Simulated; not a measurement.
# InSe: the structure under pressure, part 2 of 4

The task, for InSe: follow the structure under pressure.

DFT PBE+D3(BJ), scalar-relativistic, plane waves, PAW. The steps go on from the part before.

### Step 3. Cell and atoms relaxed at 3 GPa

The COD entry's cell or inner coordinates are ideal or old and differ from later refinements, so a difference from it is no clean test against experiment.

It takes the final geometry of step 2.

input.yaml

```yaml
crystal:
  lattice:
    - [2.018556329, 1.1654140399, 8.3020817835]
    - [-2.018556329, 1.1654140399, 8.3020817835]
    - [0.0, -2.3308280798, 8.3020817835]
  atoms:
    - { symbol: In, position: [-0.0003909954, -0.0003909954, -0.0003909954] }
    - { symbol: In, position: [0.1117641059, 0.1117641059, 0.1117641059] }
    - { symbol: Se, position: [0.6147232638, 0.6147232638, 0.6147232638] }
    - { symbol: Se, position: [0.8299036258, 0.8299036258, 0.8299036258] }
scf:
  occupations: { method: gaussian, width: 0.02 }
output:
  forces: true
  stress: true
  eigenvalues: true
hamiltonian:
  xc: pbe
  dispersion: d3bj
basis:
  ecutwfc: 450
kpoints:
  mp_grid: { grid: [9, 9, 9] }
relax:
  f_tol: 0.004
  max_steps: 60
  cell: { stress_tol: 0.02, p_target: 3 }
```

Command:

```console
$ dft run input.yaml --threads 4 --pin off --max-ram 10240MiB --backend cpu --events-out ev --progress --plain --runs-dir out
```

What it wrote:

```text
Warning: RAYON_NUM_THREADS=4 ignored (pool sized by the plan → 4); use --threads N
basis.fft_grid_basis auto: the FFT boxes are laid along the combinations [[1, 0, -1], [0, 1, -1], [0, 0, 1]] of the cell's own vectors, 4.037, 4.037 and 8.623 Å long. The dense box has 30×30×60 points. Along the cell's own vectors, as sized, it would have 60×60×60, 4.00 times as many. Of the 6 symmetry operations that the crystal satisfies within crystal.symmetry.tolerance (time reversal apart; of a slab, those that keep its plane) the dense box along the cell's own vectors carries 6, and the one as laid loses 4 of those. basis.fft_grid_basis: typed keeps the cell's own vectors: state it where this run's energies or levels are differenced outside the engine with another run's, or held beside a run that keeps those vectors.
Engine: dft, x86_64-unknown-linux-gnu
Pseudopotentials: kind: paw
Pseudopotential: In, paw, valence charge 13, recommended cutoff 420 eV (normal), In.paw
Pseudopotential: Se, paw, valence charge 16, recommended cutoff 420 eV (normal), Se.paw
Functional definition: PBE
  parameter kappa = 0.804
  parameter beta = 0.06672455060314922
  exchange = pbe_x(kappa = kappa, mu = beta*pi^2/3)
  correlation = pbe_c(beta = beta)
Crystal: 4 atoms, lattice volume = 117.182 Å³
Basis set: ecut = 450 eV, 2501 PW (Γ), FFT grids on a1−a3, a2−a3, a3, exchange–correlation on 60×60×120 points (8 copies of the dense FFT grid, shifted against one another)
Bands: 35, of which v1, the nominal top of the filled ones, is band 29 counted from 1 (28 counted from 0)
Symmetry: 6 space group operations
Space group: R3m (ITA 160), of the structure as read, at distance tolerance 4.9e-5 Å
k-points: 85 of 729 (time reversal used)
Non-local potential: In, projectors of the file, l = 0: 2, l = 1: 2, l = 2: 2, l = 3: 2
Non-local potential: Se, projectors of the file, l = 0: 2, l = 1: 2, l = 2: 3, l = 3: 1
PAW form: soft (Blöchl's): semilocal exchange-correlation on the pseudo side does not see the compensation charge
PAW one-centre angular grid: In, 590 points (default); XC on 64 Gauss nodes
PAW one-centre angular grid: Se, 590 points (default); XC on 64 Gauss nodes
Initial density: superposition of atomic densities (neutral atoms: chi_scale 0, normalization atom), corrected by the library's trained network
Initial wavefunctions: pseudopotential atomic-orbital guess
Functional: x = pbe(κ = 0.804, μ = 0.2195149727645171), c = pbe(β = 0.06672455060314922)
SCF iter   1: F=—  HF=-22137.088827 eV  |F-HF|=—  |Δ(HF+E_count)|=         —  Δρ=1.63e-3  dr2=8.09e-3  ethr=1.77e-3  ⟨swp⟩=7.2  Hψ=12489  notcnv=0
preconditioner: auto → Resta (q_TF=auto, 2.427 Å⁻¹)  ε∞=3.3  [insulator: Δε(μ)=0.528 eV  Ē_g=13.920 eV  σ=0.020 eV  W_gap=1.00  n_scr=30 (ndim 8)  ℏωp=21.1 eV  f_vac=0.083  D(μ)=0.00/eV (n_scr^D=0)  ε∞_Penn≈3.3]
SCF iter   2: F=—  HF=-22137.085233 eV  |F-HF|=—  |Δ(HF+E_count)|=   3.59e-3  Δρ=8.02e-4  dr2=6.37e-4  ethr=1.39e-5  ⟨swp⟩=2.2  Hψ=5682  notcnv=0  defer=96
SCF iter   3: F=—  HF=-22137.085263 eV  |F-HF|=—  |Δ(HF+E_count)|=   2.97e-5  Δρ=3.88e-4  dr2=1.63e-4  ethr=1.10e-6  ⟨swp⟩=2.0  Hψ=4427  notcnv=0  defer=96
SCF iter   4: F=—  HF=-22137.085357 eV  |F-HF|=—  |Δ(HF+E_count)|=   9.41e-5  Δρ=1.31e-4  dr2=2.43e-5  ethr=2.82e-7  ⟨swp⟩=2.0  Hψ=3568  notcnv=0  defer=96
SCF iter   5: F=—  HF=-22137.085378 eV  |F-HF|=—  |Δ(HF+E_count)|=   2.16e-5  Δρ=3.08e-5  dr2=2.15e-6  ethr=4.19e-8  ⟨swp⟩=2.4  Hψ=5251  notcnv=0  defer=96
SCF iter   6: F=—  HF=-22137.085380 eV  |F-HF|=—  |Δ(HF+E_count)|=   1.36e-6  Δρ=8.26e-6  dr2=1.17e-7  ethr=3.70e-9  ⟨swp⟩=2.0  Hψ=5263  notcnv=0  defer=96
SCF iter   7: F=-22137.085380 eV  HF=-22137.085380 eV  |F-HF|=1.06e-9  |Δ(HF+E_count)|=   1.58e-7  Δρ=2.91e-6  dr2=9.87e-9  ethr=1.72e-10  ⟨swp⟩=8.3  Hψ=11294  notcnv=0
SCF 1 converged in 7 iterations: F = -22137.085380 eV  dr2 = 9.87e-9
relax step   1: F+E_penalty+E_count = -22137.08537972 eV  Δ(F+E_penalty+E_count) = +0.000e0 eV  max|allowed force component| = 2.019e-4 eV/Å  Δτ_max = 0.0000 Å  P = -0.001 GPa  Ω = 117.182 Å³  (7 SCF iters, dr2 threshold 1.00e-7 eV, accepted)
Crystal: 4 atoms, lattice volume = 102.814 Å³
Basis set: ecut = 450 eV, 2253 PW (Γ), FFT grids on a1−a3, a2−a3, a3, exchange–correlation on 60×60×120 points (8 copies of the dense FFT grid, shifted against one another)
Initial density: handed on by an earlier stage of this run
Initial wavefunctions: those handed on with the density
iter 1 solved again at ethr=1.10e-3 eV; its pass at ethr=3.10e-3 eV (dr2=6.35e-1 eV) is discarded
SCF iter   1: F=—  HF=-22137.002719 eV  |F-HF|=—  |Δ(HF+E_count)|=         —  Δρ=1.33e-2  dr2=6.35e-1  ethr=1.10e-3  ⟨swp⟩=1.0  Hψ=15300  notcnv=0
preconditioner: auto → Resta (q_TF=auto, 2.480 Å⁻¹)  ε∞=3.5  [insulator: Δε(μ)=0.643 eV  Ē_g=14.299 eV  σ=0.020 eV  W_gap=1.00  n_scr=30 (ndim 8)  ℏωp=22.6 eV  f_vac=0.028  D(μ)=0.00/eV (n_scr^D=0)  ε∞_Penn≈3.5]
SCF iter   2: F=—  HF=-22136.877725 eV  |F-HF|=—  |Δ(HF+E_count)|=   1.25e-1  Δρ=5.48e-3  dr2=2.18e-2  ethr=1.09e-3  ⟨swp⟩=3.0  Hψ=4130  notcnv=0
SCF iter   3: F=—  HF=-22136.872906 eV  |F-HF|=—  |Δ(HF+E_count)|=   4.82e-3  Δρ=2.61e-3  dr2=4.93e-3  ethr=3.75e-5  ⟨swp⟩=2.1  Hψ=6292  notcnv=0  defer=78
SCF iter   4: F=—  HF=-22136.873283 eV  |F-HF|=—  |Δ(HF+E_count)|=   3.77e-4  Δρ=6.58e-4  dr2=4.73e-4  ethr=8.50e-6  ⟨swp⟩=2.0  Hψ=5794  notcnv=0  defer=78
SCF iter   5: F=—  HF=-22136.873454 eV  |F-HF|=—  |Δ(HF+E_count)|=   1.71e-4  Δρ=2.36e-4  dr2=6.46e-5  ethr=8.16e-7  ⟨swp⟩=2.0  Hψ=5446  notcnv=0  defer=78
SCF iter   6: F=—  HF=-22136.873500 eV  |F-HF|=—  |Δ(HF+E_count)|=   4.61e-5  Δρ=5.90e-5  dr2=5.22e-6  ethr=1.11e-7  ⟨swp⟩=2.0  Hψ=5055  notcnv=0  defer=78
SCF iter   7: F=—  HF=-22136.873510 eV  |F-HF|=—  |Δ(HF+E_count)|=   1.01e-5  Δρ=2.10e-5  dr2=6.21e-7  ethr=9.00e-9  ⟨swp⟩=2.0  Hψ=5362  notcnv=0  defer=78
SCF iter   8: F=-22136.873511 eV  HF=-22136.873511 eV  |F-HF|=1.52e-8  |Δ(HF+E_count)|=   6.88e-7  Δρ=7.27e-6  dr2=8.72e-8  ethr=6.90e-10  ⟨swp⟩=9.1  Hψ=13756  notcnv=0
SCF 2 converged in 8 iterations: F = -22136.873511 eV  dr2 = 8.72e-8
relax step   2: F+E_penalty+E_count = -22136.87351051 eV  Δ(F+E_penalty+E_count) = +2.119e-1 eV  max|allowed force component| = 2.310e-1 eV/Å  Δτ_max = 0.1678 Å  P = +4.979 GPa  Ω = 102.814 Å³  energy of the carried Pulay correction = +2.220e-3 eV  (8 SCF iters, dr2 threshold 4.00e-7 eV, accepted)
Crystal: 4 atoms, lattice volume = 108.926 Å³
Basis set: ecut = 450 eV, 2349 PW (Γ), FFT grids on a1−a3, a2−a3, a3, exchange–correlation on 60×60×120 points (8 copies of the dense FFT grid, shifted against one another)
iter 1 solved again at ethr=2.61e-4 eV; its pass at ethr=3.10e-3 eV (dr2=1.51e-1 eV) is discarded
SCF iter   1: F=—  HF=-22137.057630 eV  |F-HF|=—  |Δ(HF+E_count)|=         —  Δρ=6.82e-3  dr2=1.50e-1  ethr=2.61e-4  ⟨swp⟩=1.8  Hψ=15224  notcnv=0
preconditioner: auto → Resta (q_TF=auto, 2.456 Å⁻¹)  ε∞=3.4  [insulator: Δε(μ)=0.770 eV  Ē_g=14.047 eV  σ=0.020 eV  W_gap=1.00  n_scr=30 (ndim 8)  ℏωp=21.9 eV  f_vac=0.055  D(μ)=0.00/eV (n_scr^D=0)  ε∞_Penn≈3.4]
SCF iter   2: F=—  HF=-22137.026542 eV  |F-HF|=—  |Δ(HF+E_count)|=   3.11e-2  Δρ=2.70e-3  dr2=6.38e-3  ethr=2.59e-4  ⟨swp⟩=3.0  Hψ=4090  notcnv=0
SCF iter   3: F=—  HF=-22137.025581 eV  |F-HF|=—  |Δ(HF+E_count)|=   9.61e-4  Δρ=1.13e-3  dr2=1.14e-3  ethr=1.10e-5  ⟨swp⟩=2.0  Hψ=5610  notcnv=0
SCF iter   4: F=—  HF=-22137.025925 eV  |F-HF|=—  |Δ(HF+E_count)|=   3.44e-4  Δρ=3.42e-4  dr2=1.48e-4  ethr=1.97e-6  ⟨swp⟩=2.0  Hψ=5950  notcnv=0
SCF iter   5: F=—  HF=-22137.026033 eV  |F-HF|=—  |Δ(HF+E_count)|=   1.08e-4  Δρ=1.20e-4  dr2=1.97e-5  ethr=2.55e-7  ⟨swp⟩=2.0  Hψ=5440  notcnv=0
SCF iter   6: F=—  HF=-22137.026054 eV  |F-HF|=—  |Δ(HF+E_count)|=   2.11e-5  Δρ=3.24e-5  dr2=1.88e-6  ethr=3.40e-8  ⟨swp⟩=2.0  Hψ=5042  notcnv=0
SCF iter   7: F=-22137.026058 eV  HF=-22137.026058 eV  |F-HF|=2.48e-7  |Δ(HF+E_count)|=   4.04e-6  Δρ=1.01e-5  dr2=1.33e-7  ethr=6.90e-10  ⟨swp⟩=6.9  Hψ=12845  notcnv=0
SCF 3 converged in 7 iterations: F = -22137.026058 eV  dr2 = 1.33e-7
relax step   3: F+E_penalty+E_count = -22137.02605847 eV  Δ(F+E_penalty+E_count) = -1.525e-1 eV  max|allowed force component| = 6.710e-2 eV/Å  Δτ_max = 0.0866 Å  P = +2.606 GPa  Ω = 108.926 Å³  energy of the carried Pulay correction = +1.241e-3 eV  (7 SCF iters, dr2 threshold 4.00e-7 eV, accepted)
[... 11 lines left out ...]
relax step   4: F+E_penalty+E_count = -22137.00930498 eV  Δ(F+E_penalty+E_count) = +1.675e-2 eV  max|allowed force component| = 2.425e-1 eV/Å  Δτ_max = 0.0394 Å  P = +2.556 GPa  Ω = 108.288 Å³  energy of the carried Pulay correction = +1.340e-3 eV  (6 SCF iters, dr2 threshold 4.00e-7 eV, rejected (line search))
[... 14 lines left out ...]
relax step   5: F+E_penalty+E_count = -22137.01324272 eV  Δ(F+E_penalty+E_count) = +1.282e-2 eV  max|allowed force component| = 2.069e-2 eV/Å  Δτ_max = 0.0170 Å  P = +2.845 GPa  Ω = 108.107 Å³  energy of the carried Pulay correction = +1.369e-3 eV  (10 SCF iters, accepted)
[... 9 lines left out ...]
relax step   6: F+E_penalty+E_count = -22137.00816593 eV  Δ(F+E_penalty+E_count) = +5.077e-3 eV  max|allowed force component| = 2.343e-2 eV/Å  Δτ_max = 0.0068 Å  P = +3.067 GPa  Ω = 107.790 Å³  energy of the carried Pulay correction = +1.418e-3 eV  (4 SCF iters, dr2 threshold 4.00e-7 eV, accepted)
[... 8 lines left out ...]
relax step   7: F+E_penalty+E_count = -22137.00864407 eV  Δ(F+E_penalty+E_count) = -4.781e-4 eV  max|allowed force component| = 2.317e-3 eV/Å  Δτ_max = 0.0023 Å  P = +3.008 GPa  Ω = 107.813 Å³  energy of the carried Pulay correction = +1.415e-3 eV  (4 SCF iters, dr2 threshold 3.43e-8 eV, accepted)
Initial wavefunctions: pseudopotential atomic-orbital guess (no wavefunctions were taken with the density)
iter 1 solved again at ethr=3.58e-7 eV; its pass at ethr=3.10e-3 eV (dr2=2.08e-4 eV) is discarded
SCF iter   1: F=—  HF=-22137.007485 eV  |F-HF|=—  |Δ(HF+E_count)|=         —  Δρ=8.40e-5  dr2=1.23e-6  ethr=3.58e-7  ⟨swp⟩=3.0  Hψ=18773  notcnv=0
preconditioner: auto → Resta (q_TF=auto, 2.460 Å⁻¹)  ε∞=3.4  [insulator: Δε(μ)=0.645 eV  Ē_g=14.108 eV  σ=0.020 eV  W_gap=1.00  n_scr=30 (ndim 8)  ℏωp=22.0 eV  f_vac=0.048  D(μ)=0.00/eV (n_scr^D=0)  ε∞_Penn≈3.4]
SCF iter   2: F=—  HF=-22137.007494 eV  |F-HF|=—  |Δ(HF+E_count)|=   8.05e-6  Δρ=4.27e-5  dr2=3.40e-7  ethr=2.13e-9  ⟨swp⟩=2.0  Hψ=5428  notcnv=0
SCF iter   3: F=—  HF=-22137.007494 eV  |F-HF|=—  |Δ(HF+E_count)|=   4.87e-7  Δρ=9.12e-6  dr2=2.33e-8  ethr=5.87e-10  ⟨swp⟩=2.0  Hψ=4580  notcnv=0
SCF iter   4: F=—  HF=-22137.007494 eV  |F-HF|=—  |Δ(HF+E_count)|=   2.21e-8  Δρ=9.18e-7  dr2=2.06e-9  ethr=4.01e-11  ⟨swp⟩=2.0  Hψ=5440  notcnv=0
SCF iter   5: F=—  HF=-22137.007494 eV  |F-HF|=—  |Δ(HF+E_count)|=  4.95e-10  Δρ=3.92e-7  dr2=2.06e-10  ethr=3.55e-12  ⟨swp⟩=2.0  Hψ=5440  notcnv=0
SCF iter   6: F=—  HF=-22137.007494 eV  |F-HF|=—  |Δ(HF+E_count)|=  2.18e-10  Δρ=1.56e-7  dr2=5.64e-11  ethr=1.00e-12  ⟨swp⟩=2.0  Hψ=3207  notcnv=0
SCF iter   7: F=-22137.007494 eV  HF=-22137.007494 eV  |F-HF|=7.28e-12  |Δ(HF+E_count)|=  6.91e-11  Δρ=3.60e-8  dr2=2.00e-12  ethr=1.00e-12  ⟨swp⟩=5.0  Hψ=13100  notcnv=0
SCF 8 converged in 7 iterations: F = -22137.007494 eV  dr2 = 2.00e-12
relax step   8: F+E_penalty+E_count = -22137.00749406 eV  Δ(F+E_penalty+E_count) = +1.150e-3 eV  max|allowed force component| = 2.612e-3 eV/Å  Δτ_max = 0.0000 Å  P = +3.000 GPa  Ω = 107.813 Å³  stress off target by 9.91e-3 GPa  SCF on the basis re-selected at this cell (its energy is not comparable with the rows above)  (7 SCF iters)
basis re-selected at this cell: Δ(F+E_penalty+E_count) = +1.150e-3 eV, ΔP = -0.009 GPa vs the last step (what re-selecting the basis moved, of the pressure what is left beyond the Pulay correction that the steps carried, after the strain that the cell walked since its last selection, with what the two solves' SCF thresholds leave and, on support functions, any second-order correction that the steps lacked; it is no measure of the basis error at this ecutwfc). This SCF's stress stands 9.91e-3 GPa from its target on what of the cell is left free (relax.cell.stress_tol is 2.00e-2 GPa) and its largest allowed force component is 2.61e-3 eV/Å (relax.f_tol is 4.00e-3 eV/Å): within both
SCF converged after 7 iterations
Free energy (F): -22137.007494 eV
Harris-Foulkes:  -22137.007494 eV  (|F-HF|=7.28e-12)
Internal energy: -22137.007494 eV  (E = F + TS)
E sigma→0 (E₀):  -22137.007494 eV
Fermi energy:    8.705182 eV
--- Per-component energies (eV) ---
  E_band       = -854.641837
  E_kinetic    = 725.485728
  E_local      = -7594.587281  (includes V_loc(G=0)·N_el)
  E_nonlocal   = -457.220103
  E_hartree    = 3518.514821
  E_xc         = -640.140175
  E_vxc        = -396.431410  (∫ρ·V_xc dr)
  E_paw        = -12132.509155  (= ΣΔE_a)
  E_vpaw       = -168.917453  (= ΣTr[D̂ρ^β])
  E_aug_tail   = -0.000935  (compensation charges beyond the density's cutoff)
  E_ewald      = -5555.234913
  E_disp       = -1.315481  (pairwise vdW)
  E_smearing   = -0.000000  (= −TS)
  E_closure    = -0.000000  (closes the sum)
  Σ components = -22137.007494   (vs F -22137.007494, Δ=0.00e0)
--- Forces (eV/Å), atoms counted from 1 ---
  atom   1  In    -0.00000000     0.00000000     0.00167646
  atom   2  In     0.00000000     0.00000000    -0.00218468
  atom   3  Se     0.00000000    -0.00000000    -0.00210383
  atom   4  Se    -0.00000000    -0.00000000     0.00261202
  max |Σ_I F_I| component: 2.70e-8 eV/Å
--- Stress (GPa, compression-positive) ---
        3.004307       0.000000       0.000000
        0.000000       3.004307       0.000000
        0.000000       0.000000       2.990095
  P = ⅓ Tr σ = 2.9996 GPa (29.996 kbar)
--- Band table (eV; the first three rows and the last of 85) ---
  k-point 0: bands = ["-39.1602", "-39.1602", "-39.1518", "-39.1518", "-39.1413", "-39.1413", "-39.1357", "-39.1357", "-39.1337", "-39.1293", "-6.5439", "-6.3301", "-6.3301", "-6.2306", "-6.2306", "-6.2254", "-6.2254", "-6.0275", "-6.0275", "-6.0079", "-5.5266", "-4.7884", "1.6482", "5.0072", "6.5444", "6.9567", "6.9567", "7.2627", "7.2627", "10.5613", "10.7065", "12.8249", "12.8249", "13.2569", "13.9209"]
  k-point 1: bands = ["-39.1602", "-39.1602", "-39.1518", "-39.1517", "-39.1413", "-39.1413", "-39.1358", "-39.1357", "-39.1337", "-39.1293", "-6.5438", "-6.3953", "-6.3285", "-6.2843", "-6.2297", "-6.2207", "-6.2178", "-6.0617", "-6.0288", "-5.9582", "-5.3612", "-4.6679", "1.7638", "4.6729", "6.0899", "6.7556", "6.7783", "7.1407", "7.1817", "10.7143", "11.2707", "12.1839", "12.9253", "13.2064", "13.7545"]
  k-point 2: bands = ["-39.1602", "-39.1601", "-39.1517", "-39.1516", "-39.1413", "-39.1413", "-39.1358", "-39.1357", "-39.1336", "-39.1292", "-6.5696", "-6.4787", "-6.3939", "-6.3271", "-6.2400", "-6.1956", "-6.1954", "-6.0829", "-6.0318", "-5.9080", "-4.9710", "-4.3655", "2.0408", "3.9061", "4.9320", "6.4061", "6.5169", "6.8256", "7.2994", "10.5634", "10.7427", "12.4770", "12.6780", "13.1119", "14.6377"]
  k-point 84: bands = ["-39.1602", "-39.1602", "-39.1518", "-39.1517", "-39.1413", "-39.1413", "-39.1358", "-39.1357", "-39.1337", "-39.1293", "-6.5435", "-6.3768", "-6.3291", "-6.3066", "-6.2297", "-6.2203", "-6.2178", "-6.0741", "-6.0284", "-5.9593", "-5.2184", "-4.8280", "2.2590", "3.7448", "6.2481", "6.4327", "6.7064", "7.2308", "8.3826", "9.7328", "11.2221", "12.2261", "12.7609", "13.5571", "14.4495"]
--- Relaxed structure (7 steps of the walk, 6 accepted, 1 SCFs on fresh bases) ---
  F+E_penalty+E_count = -22137.00749406 eV   max|allowed force component| = 2.612e-3 eV/Å   (the final SCF, on the basis selected at the relaxed cell)
  cell:  # Å, volume = 107.8127 Å³
    - [1.973858997558017, 1.139608023582486, 7.98816906855978]
    - [-1.973858997558017, 1.139608023582486, 7.98816906855978]
    - [-5.57954973007981e-34, -2.279216047164972, 7.98816906855978]
  atoms:
    - { symbol: In, position: [-0.0015248170704555244, -0.0015248170704555244, -0.0015248170704555248] }
    - { symbol: In, position: [0.11298248904817285, 0.11298248904817285, 0.11298248904817285] }
    - { symbol: Se, position: [0.6105266152531962, 0.6105266152531962, 0.6105266152531962] }
    - { symbol: Se, position: [0.8340157128690864, 0.8340157128690864, 0.8340157128690864] }
```

Run time: 50 s. Hardware: 4 threads of Intel Xeon Platinum 8488C (Sapphire Rapids), shared host; peak memory 0.69 GiB.

Relaxation path:

| step | E - E(step 1) (eV/cell) | largest force component (eV/Å) | pressure (GPa) | volume (Å³) |
| --- | --- | --- | --- | --- |
| 1 | 0.0000 | 0.0002 | 0.00 | 117.18 |
| 2 | 0.2119 | 0.2310 | 4.98 | 102.81 |
| 3 | 0.0593 | 0.0671 | 2.61 | 108.93 |
| 4 | 0.0761 | 0.2425 | 2.56 | 108.29 |
| 5 | 0.0721 | 0.0207 | 2.85 | 108.11 |
| 6 | 0.0772 | 0.0234 | 3.07 | 107.79 |
| 7 | 0.0767 | 0.0023 | 3.01 | 107.81 |
| 8 | 0.0779 | 0.0026 | 3.00 | 107.81 |

Step 1 is the start. Step 8 repeats the geometry before it on a plane-wave basis chosen anew for that cell, so its energy need not be comparable with the rows above. Step 4 was tried and not accepted.

Lengths and angles in the start's conventional setting:

«Before» is this run's own start.

|  | before | after | change |
| --- | --- | --- | --- |
| a (Å) | 4.037 | 3.948 | -2.2 % |
| b (Å) | 4.037 | 3.948 | -2.2 % |
| c (Å) | 24.906 | 23.965 | -3.8 % |
| volume (Å³/atom) | 29.30 | 26.95 | -8.0 % |
| shortest distance (Å) | 2.660 | 2.625 | -1.3 % |
| space group (0.01 Å) | R3m | R3m | same |

Forces and stress were held to the start's 6 operations: a distortion of lower symmetry was not tested.

(Continued in part 3 of 4.)
